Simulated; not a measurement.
# AuC (doublet): the correlation ladder at distance Au1–C2 = 4.196 Å, def2-SVP

How much of the correlation energy of AuC (doublet) does each wave-function method recover here?

The runs use an electronic-structure code, Gaussian basis; def2-SVP, core rule «outside noble gas», up to 5 orbitals frozen.

Plan: UHF; CCSD(T) on ROHF; CCSD(T) on UHF; CISD; CCSDT(Q) on UHF; CASSCF and MRCISD+Q, 3 electrons in 3 orbitals; CASSCF and NEVPT2, 3 electrons in 3 orbitals; CASSCF and MRCISD+Q, 15 electrons in 10 orbitals; CASSCF and NEVPT2, 15 electrons in 10 orbitals.

18 further runs of the same task are left out: 15 that didn't finish, 3 set aside as unsound or not needed.

### Step 1. The system

The geometry derives from a PBE0/def2-TZVP stationary point (not a proven minimum). One bond is set to the value named and the two fragments are kept rigid. No spin-orbit coupling is included. Elements past krypton take def2 core potentials.

2 atoms, charge 0, spin multiplicity 2.

Atoms are counted from 1 here; the program's logs count them from 0.

No contacts short enough for the rule that draws bonds.

In the tables R marks a restricted open-shell determinant and U an unrestricted one; 'pair' is the active space of 3 electrons in 3 orbitals; 'valence' is the active space of 15 electrons in 10 orbitals; energies count from the table's Hartree-Fock row.

### Step 2. UHF

in.yaml

```yaml
crystal:
  periodic: [false, false, false]
  atoms:
    - {symbol: Au, position_ang: [0.000000, 0.000000, 0.000000]}
    - {symbol: C, position_ang: [0.000000, 0.000000, 4.196000]}
basis:
  gaussian: {orbitals: def2-SVP}
magnetization: {spin_polarized: true, initial_magnetization: 1}
hamiltonian: {xc: hf}
output: {orbitals: {seedname: orbitals}}
```

On the command line:

```bash
> dft run in.yaml --threads 1 --pin off --events-out ev --progress --plain --max-ram 2393MiB
```

The log of the run:

```text
Functional definition: HF
  name "HF"
  cite "Fock, Z. Phys. 61, 126 (1930) doi:10.1007/BF01340294"
  parent pbe
  exchange = exact_x
  correlation = 0
470 factors; integrals over basis functions are off by at most 6.6e-4 eV
mean field evaluation 1: about -4680.4515 eV, gradient 2.5e1 eV
mean field evaluation 2: about -4680.4524 eV, gradient 2.5e1 eV
mean field evaluation 4: about -4684.1112 eV, gradient 1.1e1 eV
mean field evaluation 8: about -4686.3453 eV, gradient 8.3e0 eV
mean field evaluation 16: about -4691.3776 eV, gradient 2.4e-2 eV
mean field evaluation 32: about -4691.3824 eV, gradient 5.4e-2 eV
mean field evaluation 64: about -4687.3041 eV, gradient 8.3e0 eV
mean field evaluation 96: about -4691.3646 eV, gradient 4.3e-4 eV
mean field evaluation 128: about -4686.7895 eV, gradient 4.5e-2 eV
mean field evaluation 160: about -4689.6115 eV, gradient 3.0e-1 eV
mean field evaluation 192: about -4692.0711 eV, gradient 1.0e-2 eV
mean field evaluation 224: about -4689.6853 eV, gradient 1.0e1 eV
mean field evaluation 256: about -4689.5118 eV, gradient 8.6e-1 eV
mean field evaluation 288: about -4690.1482 eV, gradient 2.9e0 eV
mean field evaluation 320: about -4692.0695 eV, gradient 6.3e-1 eV
mean field evaluation 352: about -4689.8284 eV, gradient 6.5e0 eV
mean field evaluation 384: about -4690.3292 eV, gradient 1.3e0 eV
mean field -4692.07505436 eV, -172.4305778450 hartree, gradient 3.8e-6 eV, S^2 1.753291; 19 other end points of the search recorded, 0 dependent functions left out
reference -4692.07505436 eV, -172.4305778450 hartree; 13, 12 occupied and 33, 34 virtual orbitals, 470 factors
Total energy: -4692.07505436 eV, -172.4305778450 hartree
```

Wall time 7.5 s (1 thread of Intel Xeon Platinum 8259CL at 2.50GHz, shared host).

From the report: ⟨S²⟩ of the determinant 1.753 (pure doublet: 0.75). The determinant is far from a pure spin state, so its energy mixes those of several spin states (harmless only where they are near-degenerate, as at dissociation).

### Step 3. CCSD(T) on ROHF

in.yaml

```yaml
crystal:
  periodic: [false, false, false]
  atoms:
    - {symbol: Au, position_ang: [0.000000, 0.000000, 0.000000]}
    - {symbol: C, position_ang: [0.000000, 0.000000, 4.196000]}
basis:
  gaussian: {orbitals: def2-SVP}
magnetization: {spin_polarized: false, initial_magnetization: 1}
correlation: {method: ccsd_t, electrons: outside_noble_gas}
```

The command is unchanged.

The log of the run (excerpt; [...] marks lines left out):

```text
Functional definition: HF
  name "HF"
  cite "Fock, Z. Phys. 61, 126 (1930) doi:10.1007/BF01340294"
  parent pbe
[...]
470 factors; integrals over basis functions are off by at most 6.6e-4 eV
[...]
mean field -4689.58975706 eV, -172.3392448537 hartree, gradient 8.0e-6 eV, S^2 0.750000; 24 other end points of the search recorded, 0 dependent functions left out
[...]
determinant -4689.58975706 eV, -172.3392448537 hartree, with singles and doubles -4698.77684068 eV, -172.6768639498 hartree
determinant -4689.57632678 eV, -172.3387513002 hartree, with singles and doubles -4698.74436006 eV, -172.6756703090 hartree
determinant -4688.46969167 eV, -172.2980832099 hartree, with singles and doubles -4699.23438645 eV, -172.6936784466 hartree
determinant -4688.46969166 eV, -172.2980832096 hartree, with singles and doubles -4699.23439157 eV, -172.6936786347 hartree
[...]
determinant -4687.95771990 eV, -172.2792685946 hartree, with singles and doubles -4699.17752451 eV, -172.6915888090 hartree
determinant -4687.95771990 eV, -172.2792685946 hartree, with singles and doubles -4700.47140243 eV, -172.7391379452 hartree
unrestricted determinant -4692.07505436 eV, -172.4305778450 hartree, S^2 1.7533
5 core orbitals not correlated: weight in the atoms' cores, before any rotation towards them, 1.000 or more for the frozen orbitals, at most 0.000 for the correlated occupied ones
reference -4688.46969167 eV, -172.2980832099 hartree; 8, 7 occupied and 33, 34 virtual orbitals, 470 factors
second order -10.10572528 eV of doubles, -0.07807344 eV of singles
cycle   1  -12.00936350 eV  change   -1.9e-6 eV  update   1.8e-6
cycle   2  -12.00936349 eV  change    1.0e-8 eV  update   1.5e-6
perturbative correction -0.12638421 eV, -0.0046445341 hartree
WARN: the results are in doubt because among natural orbitals the method converges to other amplitudes
Total energy: -4700.60543937 eV, -172.7440637119 hartree
In doubt: among natural orbitals the method converges to other amplitudes
```

Wall time 55 s (1 thread of Intel Xeon Platinum 8259CL at 2.50GHz, shared host).

From the report: correlation -12.1357 eV; T1 0.241; largest double amplitude 0.12. Mind the lines of doubt at the end of the log.

### Step 4. CCSD(T) on UHF

Edit in.yaml of step 3 so:

```diff
@@ -7,3 +7,3 @@
   gaussian: {orbitals: def2-SVP}
-magnetization: {spin_polarized: false, initial_magnetization: 1}
+magnetization: {spin_polarized: true, initial_magnetization: 1}
 correlation: {method: ccsd_t, electrons: outside_noble_gas}
```

The command is unchanged.

The log of the run (excerpt; [...] marks lines left out):

```text
Functional definition: HF
  name "HF"
  cite "Fock, Z. Phys. 61, 126 (1930) doi:10.1007/BF01340294"
  parent pbe
[...]
470 factors; integrals over basis functions are off by at most 6.6e-4 eV
[...]
mean field -4692.07505436 eV, -172.4305778450 hartree, gradient 3.8e-6 eV, S^2 1.753291; 46 other end points of the search recorded, 0 dependent functions left out
determinant -4692.07505436 eV, -172.4305778450 hartree, with singles and doubles -4700.50182349 eV, -172.7402558988 hartree
determinant -4692.07106587 eV, -172.4304312707 hartree, with singles and doubles -4700.49331901 eV, -172.7399433649 hartree
determinant -4691.38660009 eV, -172.4052776171 hartree, with singles and doubles -4699.95583573 eV, -172.7201912185 hartree
determinant -4691.37758272 eV, -172.4049462349 hartree, with singles and doubles -4699.93025811 eV, -172.7192512584 hartree
[...]
determinant -4689.52664859 eV, -172.3369256605 hartree, with singles and doubles -4698.10974906 eV, -172.6523487847 hartree
determinant -4692.07505436 eV, -172.4305778450 hartree, with singles and doubles -4700.50242792 eV, -172.7402781109 hartree
determinant -4692.07106587 eV, -172.4304312707 hartree, with singles and doubles -4700.49407821 eV, -172.7399712649 hartree
determinant -4691.38660009 eV, -172.4052776171 hartree, with singles and doubles -4700.07868544 eV, -172.7247058623 hartree
5 core orbitals not correlated: weight in the atoms' cores, before any rotation towards them, 1.000 or more for the frozen orbitals, at most 0.000 for the correlated occupied ones
reference -4692.07505436 eV, -172.4305778450 hartree; 8, 7 occupied and 33, 34 virtual orbitals, 470 factors
second order -8.23143990 eV of doubles, -0.00000000 eV of singles
cycle   1  -8.42736958 eV  change    4.0e-6 eV  update   5.4e-6
perturbative correction -0.13402291 eV, -0.0049252512 hartree
Total energy: -4700.63644686 eV, -172.7452032162 hartree
```

It took 40 s on 1 thread of Intel Xeon Platinum 8259CL at 2.50GHz, shared host.

From the report: ⟨S²⟩ of the determinant 1.753 (pure doublet: 0.75); correlation -8.5614 eV; T1 0.012; largest double amplitude 0.11. The determinant is far from a pure spin state, so its energy mixes those of several spin states (harmless only where they are near-degenerate, as at dissociation).

### Step 5. CISD

in.yaml

```yaml
crystal:
  periodic: [false, false, false]
  atoms:
    - {symbol: Au, position_ang: [0.000000, 0.000000, 0.000000]}
    - {symbol: C, position_ang: [0.000000, 0.000000, 4.196000]}
basis:
  gaussian: {orbitals: def2-SVP}
magnetization: {spin_polarized: false, initial_magnetization: 1}
correlation: {active_space: {ras: {orbitals: [7, 1, 33], electrons: 15, max_holes: 2, max_particles: 2}, fixed_orbitals: true}}
```

Launched as before.

The log of the run (excerpt; [...] marks lines left out):

```text
Functional definition: HF
  name "HF"
  cite "Fock, Z. Phys. 61, 126 (1930) doi:10.1007/BF01340294"
  parent pbe
[...]
470 factors; integrals over basis functions are off by at most 6.6e-4 eV
[...]
mean field -4689.58975706 eV, -172.3392448537 hartree, gradient 8.0e-6 eV, S^2 0.750000; 15 other end points of the search recorded, 0 dependent functions left out
reference -4689.58975706 eV, -172.3392448537 hartree; 13, 12 occupied and 33, 34 virtual orbitals, 470 factors
state -4697.79250613 eV, -172.6406903223 hartree
Total energy: -4697.79250613 eV, -172.6406903223 hartree
```

Wall time 18 s (1 thread of Intel Xeon Platinum 8259CL at 2.50GHz, shared host).

From the report: 35,820 determinants.

### Step 6. CCSDT(Q) on UHF

in.yaml

```yaml
crystal:
  periodic: [false, false, false]
  atoms:
    - {symbol: Au, position_ang: [0.000000, 0.000000, 0.000000]}
    - {symbol: C, position_ang: [0.000000, 0.000000, 4.196000]}
basis:
  gaussian: {orbitals: def2-SVP}
magnetization: {spin_polarized: true, initial_magnetization: 1}
correlation: {method: ccsdt_q, electrons: outside_noble_gas}
```

Launched as before.

The log of the run (excerpt; [...] marks lines left out):

```text
Functional definition: HF
  name "HF"
  cite "Fock, Z. Phys. 61, 126 (1930) doi:10.1007/BF01340294"
  parent pbe
[...]
782 factors; integrals over basis functions are off by at most 1.6e-7 eV
[...]
mean field -4692.07509714 eV, -172.4305794173 hartree, gradient 3.4e-6 eV, S^2 1.753291; 46 other end points of the search recorded, 0 dependent functions left out
determinant -4692.07509714 eV, -172.4305794173 hartree, with singles and doubles -4700.50190496 eV, -172.7402588926 hartree
determinant -4692.07109772 eV, -172.4304324413 hartree, with singles and doubles -4700.49338797 eV, -172.7399458992 hartree
determinant -4691.38664463 eV, -172.4052792540 hartree, with singles and doubles -4699.95592039 eV, -172.7201943299 hartree
determinant -4691.37761638 eV, -172.4049474721 hartree, with singles and doubles -4699.93031539 eV, -172.7192533634 hartree
[...]
determinant -4692.07509714 eV, -172.4305794173 hartree, with singles and doubles -4700.50250927 eV, -172.7402811006 hartree
determinant -4692.07109772 eV, -172.4304324413 hartree, with singles and doubles -4700.49414746 eV, -172.7399738098 hartree
determinant -4691.38664463 eV, -172.4052792540 hartree, with singles and doubles -4700.07877465 eV, -172.7247091407 hartree
5 core orbitals not correlated: weight in the atoms' cores, before any rotation towards them, 1.000 or more for the frozen orbitals, at most 0.000 for the correlated occupied ones
reference -4692.07509714 eV, -172.4305794173 hartree; 8, 7 occupied and 33, 34 virtual orbitals, 782 factors
second order -8.23148408 eV of doubles, -0.00000000 eV of singles
cycle   1  -8.12222294 eV  change    1.1e-1 eV  update   7.9e-2
[...]
cycle  63  -8.57133288 eV  change    1.5e-8 eV  update   1.3e-6
perturbative correction -0.00616034 eV, -0.0002263882 hartree
Total energy: -4700.65259037 eV, -172.7457964792 hartree
```

Run time: 5.1 min. Hardware: 1 thread of Intel Xeon Platinum 8259CL at 2.50GHz, shared host; peak memory 1 GiB.

From the report: ⟨S²⟩ of the determinant 1.753 (pure doublet: 0.75); correlation -8.5775 eV; T1 0.012; largest double amplitude 0.12. The determinant is far from a pure spin state, so its energy mixes those of several spin states (harmless only where they are near-degenerate, as at dissociation).

[end of part 1 of 2]
